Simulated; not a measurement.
# C2H9NOSi: reading failed and doubtful runs

3 inputs were typed for C2H9NOSi. Each is run as it stands; the log then has to tell whether the result can be used.

Method: the settings change from run to run; program: unnamed code, Gaussian basis.

## Step 1: The molecule

An earlier PBE0-D4 in a triple-zeta def2 set relaxation fixed the geometry.

SMILES `C[SiH](N)CO`, 14 atoms, charge 0, spin multiplicity 1.

Atoms are counted from 1 here; the program's logs count them from 0.

Bond lengths: C1–Si2 1.863 Å, C1–H6 1.093 Å, C1–H7 1.093 Å, C1–H8 1.093 Å, Si2–N3 1.737 Å, Si2–C4 1.886 Å, Si2–H9 1.496 Å, N3–H10 1.009 Å, N3–H11 1.008 Å, C4–O5 1.422 Å, C4–H12 1.101 Å, C4–H13 1.095 Å, O5–H14 0.966 Å. Angles: Si2–C1–H6 110.3°, Si2–C1–H7 111.8°, Si2–C1–H8 110.4°, H6–C1–H7 108.6°, H6–C1–H8 108.0°, H7–C1–H8 107.7°, C1–Si2–N3 107.4°, C1–Si2–C4 112.0°, C1–Si2–H9 110.3°, N3–Si2–C4 103.5°, N3–Si2–H9 113.9°, C4–Si2–H9 109.6°, Si2–N3–H10 119.5°, Si2–N3–H11 118.7°, H10–N3–H11 109.8°, Si2–C4–O5 109.5°, Si2–C4–H12 111.1°, Si2–C4–H13 111.1° and more.

## Step 2: Try 1

The input, in.yaml:

```yaml
crystal:
  periodic: [false, false, false]
  atoms:
    - {symbol: C, position_ang: [-1.742846, 0.696641, -0.050043]}
    - {symbol: Si, position_ang: [-0.250492, -0.499111, -0.315276]}
    - {symbol: N, position_ang: [0.231925, -1.156865, 1.156886]}
    - {symbol: C, position_ang: [1.331672, 0.343982, -0.933663]}
    - {symbol: O, position_ang: [1.876057, 1.120618, 0.110727]}
    - {symbol: H, position_ang: [-1.359823, 1.502924, 0.575347]}
    - {symbol: H, position_ang: [-2.496120, 0.169868, 0.423867]}
    - {symbol: H, position_ang: [-2.019637, 1.157434, -0.959431]}
    - {symbol: H, position_ang: [-0.688109, -1.569993, -1.213577]}
    - {symbol: H, position_ang: [-0.212599, -1.162589, 1.991894]}
    - {symbol: H, position_ang: [-0.512599, -1.212589, 1.991894]}
    - {symbol: H, position_ang: [2.071039, -0.460250, -1.313530]}
    - {symbol: H, position_ang: [1.081543, 0.996922, -1.777438]}
    - {symbol: H, position_ang: [1.645049, 0.683493, 0.945706]}
basis:
  gaussian: {orbitals: def2-SVP}
hamiltonian: {xc: {name: B3LYP}, dispersion: d3bj}
```

Started as:

```
$ dft run in.yaml --threads 4 --pin off --events-out ev --progress --plain --max-ram 10444MiB
```

Standard output:

```text
Functional definition: B3LYP
  name "B3LYP"
  cite "Stephens, Devlin, Chabalowski & Frisch, J. Phys. Chem. 98, 11623 (1994) doi:10.1021/j100096a001"
  cite "Becke, Phys. Rev. A 38, 3098 (1988) doi:10.1103/PhysRevA.38.3098"
  cite "Lee, Yang & Parr, Phys. Rev. B 37, 785 (1988) doi:10.1103/PhysRevB.37.785"
  cite "Vosko, Wilk & Nusair, Can. J. Phys. 58, 1200 (1980) doi:10.1139/p80-159"
  parameter a0 = 0.2
  parameter ax = 0.72
  parameter ac = 0.81
  exchange = (1 - a0 - ax)*slater_x + ax*b88_x + a0*exact_x
  correlation = (1 - ac)*vwn_rpa_c + ac*lyp_c
1349 factors; their error is unknown
mean field evaluation 1: about -13596.9984 eV, gradient 7.3e1 eV
mean field evaluation 2: about -13589.2136 eV, gradient 9.3e1 eV
mean field evaluation 4: about -13608.5821 eV, gradient 4.1e0 eV
mean field evaluation 8: about -13608.6174 eV, gradient 5.5e-2 eV
mean field evaluation 16: about -13608.6403 eV, gradient 3.6e-5 eV
mean field -13608.64034574 eV, -500.1083084382 hartree, gradient 3.6e-5 eV, S^2 0.000000; 0 other end points of the search recorded, 0 dependent functions left out
reference -13608.64059629 eV, -500.1083176457 hartree; 25, 25 occupied and 94, 94 virtual orbitals, 1349 factors
Total energy: -13609.15374137 eV, -500.1271753797 hartree
```

Wall time 1.4 s (4 threads of Arm Neoverse V1, shared host).

What is wrong: The run converged, but a converged run isn't a right one. One atom was put on top of another. The shortest distance is 0.30 Å (H10–H11), against 0.97 Å in the relaxed molecule. Its coordinates are also moved off the relaxed structure (shortest distance 0.30 Å, against 0.97 Å), and have to be restored too. Its energy is no property of the relaxed molecule. To mend it, restore the atom's position.

## Step 3: Try 2

The input, in.yaml:

```yaml
crystal:
  periodic: [false, false, false]
  atoms:
    - {symbol: C, position_ang: [-1.653022, 0.737384, -0.050707]}
    - {symbol: Si, position_ang: [-0.269570, -0.539068, -0.323758]}
    - {symbol: N, position_ang: [0.175968, -1.131115, 1.250862]}
    - {symbol: C, position_ang: [1.272640, 0.276040, -0.913560]}
    - {symbol: O, position_ang: [1.846677, 1.169235, 0.033288]}
    - {symbol: H, position_ang: [-1.323272, 1.549182, 0.552685]}
    - {symbol: H, position_ang: [-2.477031, 0.163283, 0.456068]}
    - {symbol: H, position_ang: [-1.957914, 1.091640, -0.934219]}
    - {symbol: H, position_ang: [-0.714757, -1.623652, -1.268750]}
    - {symbol: H, position_ang: [0.810170, -1.904836, 1.291594]}
    - {symbol: H, position_ang: [-0.478328, -1.163388, 2.027340]}
    - {symbol: H, position_ang: [2.080767, -0.390233, -1.297298]}
    - {symbol: H, position_ang: [1.082481, 0.990882, -1.796318]}
    - {symbol: H, position_ang: [1.728858, 0.680063, 0.926209]}
basis:
  gaussian: {orbitals: def2-TZVPD, final_grid: {core_spheres: 20, valence_spheres: 16, degree: 47}}
hamiltonian: {xc: {name: HF}}
correlation: {method: mp2, frozen_orbitals: {C: 0}}
accuracy: high
output: {forces: true}
```

The command is unchanged.

Standard output:

```text
Functional definition: HF
  name "HF"
  cite "Fock, Z. Phys. 61, 126 (1930) doi:10.1007/BF01340294"
  parent pbe
  exchange = exact_x
  correlation = 0
Error: "frozen_orbitals" has no count for Si
```

It took 0.05 s on 4 threads of Arm Neoverse V1, shared host.

Diagnosis: Refused before any calculation. Frozen orbitals are typed for one element alone, and the program wants a count for each. Its coordinates are also moved off the relaxed structure (shortest distance 1.00 Å, against 0.97 Å), and have to be restored too. Cure: leave frozen_orbitals out, or give every element a count that its core really has.

## Step 4: Try 3

The input, in.yaml:

```yaml
crystal:
  periodic: [false, false, false]
  atoms:
    - {symbol: C, position_ang: [-1.695000, 0.748274, -0.205231]}
    - {symbol: Si, position_ang: [-0.246937, -0.730480, -0.203439]}
    - {symbol: N, position_ang: [0.067961, -1.087904, 1.243241]}
    - {symbol: C, position_ang: [1.163248, 0.464820, -0.713769]}
    - {symbol: O, position_ang: [1.996516, 1.429070, 0.401261]}
    - {symbol: H, position_ang: [-1.319700, 1.547898, 0.259280]}
    - {symbol: H, position_ang: [-2.325985, 0.345885, 0.252165]}
    - {symbol: H, position_ang: [-2.057673, 1.181497, -0.846906]}
    - {symbol: H, position_ang: [-0.442886, -1.362068, -1.090973]}
    - {symbol: H, position_ang: [0.694590, -1.878346, 1.264052]}
    - {symbol: H, position_ang: [-0.572500, -1.239513, 1.807976]}
    - {symbol: H, position_ang: [2.123191, -0.361597, -1.111483]}
    - {symbol: H, position_ang: [1.121106, 0.826044, -1.763432]}
    - {symbol: H, position_ang: [1.554550, 0.964432, 1.014920]}
basis:
  gaussian: {orbitals: STO-3G}
hamiltonian: {xc: {name: HF}}
correlation: {method: mp2, frozen_orbitals: {C: 0}}
output: {forces: true}
```

Launched as before.

Standard output:

```text
Functional definition: HF
  name "HF"
  cite "Fock, Z. Phys. 61, 126 (1930) doi:10.1007/BF01340294"
  parent pbe
  exchange = exact_x
  correlation = 0
Error: "frozen_orbitals" has no count for Si
```

Wall time 0.05 s (4 threads of Arm Neoverse V1, shared host).

Diagnosis: The program refused the input. Frozen orbitals are typed for one element alone, and the program wants a count for each. Its coordinates are also moved off the relaxed structure (shortest distance 0.85 Å, against 0.97 Å), and have to be restored too. Fix: leave frozen_orbitals out, or give every element a count that its core really has.

## Step 5: Summary

| try | level | ended | cause | time |
| --- | --- | --- | --- | --- |
| 1 | B3LYP/def2-SVP | converged | one atom was put on top of another | 1.4 s |
| 2 | MP2/def2-TZVPD | refused | frozen orbitals are typed for one element alone, and the program wants a count for each | 0.05 s |
| 3 | MP2/STO-3G | refused | frozen orbitals are typed for one element alone, and the program wants a count for each | 0.05 s |

**Reading.** 1 converged, 2 refused. A refusal costs next to no computing time. The dangerous case is the input that converges on a wrong geometry, charge, spin, basis or grid: often only a look at the input shows it.
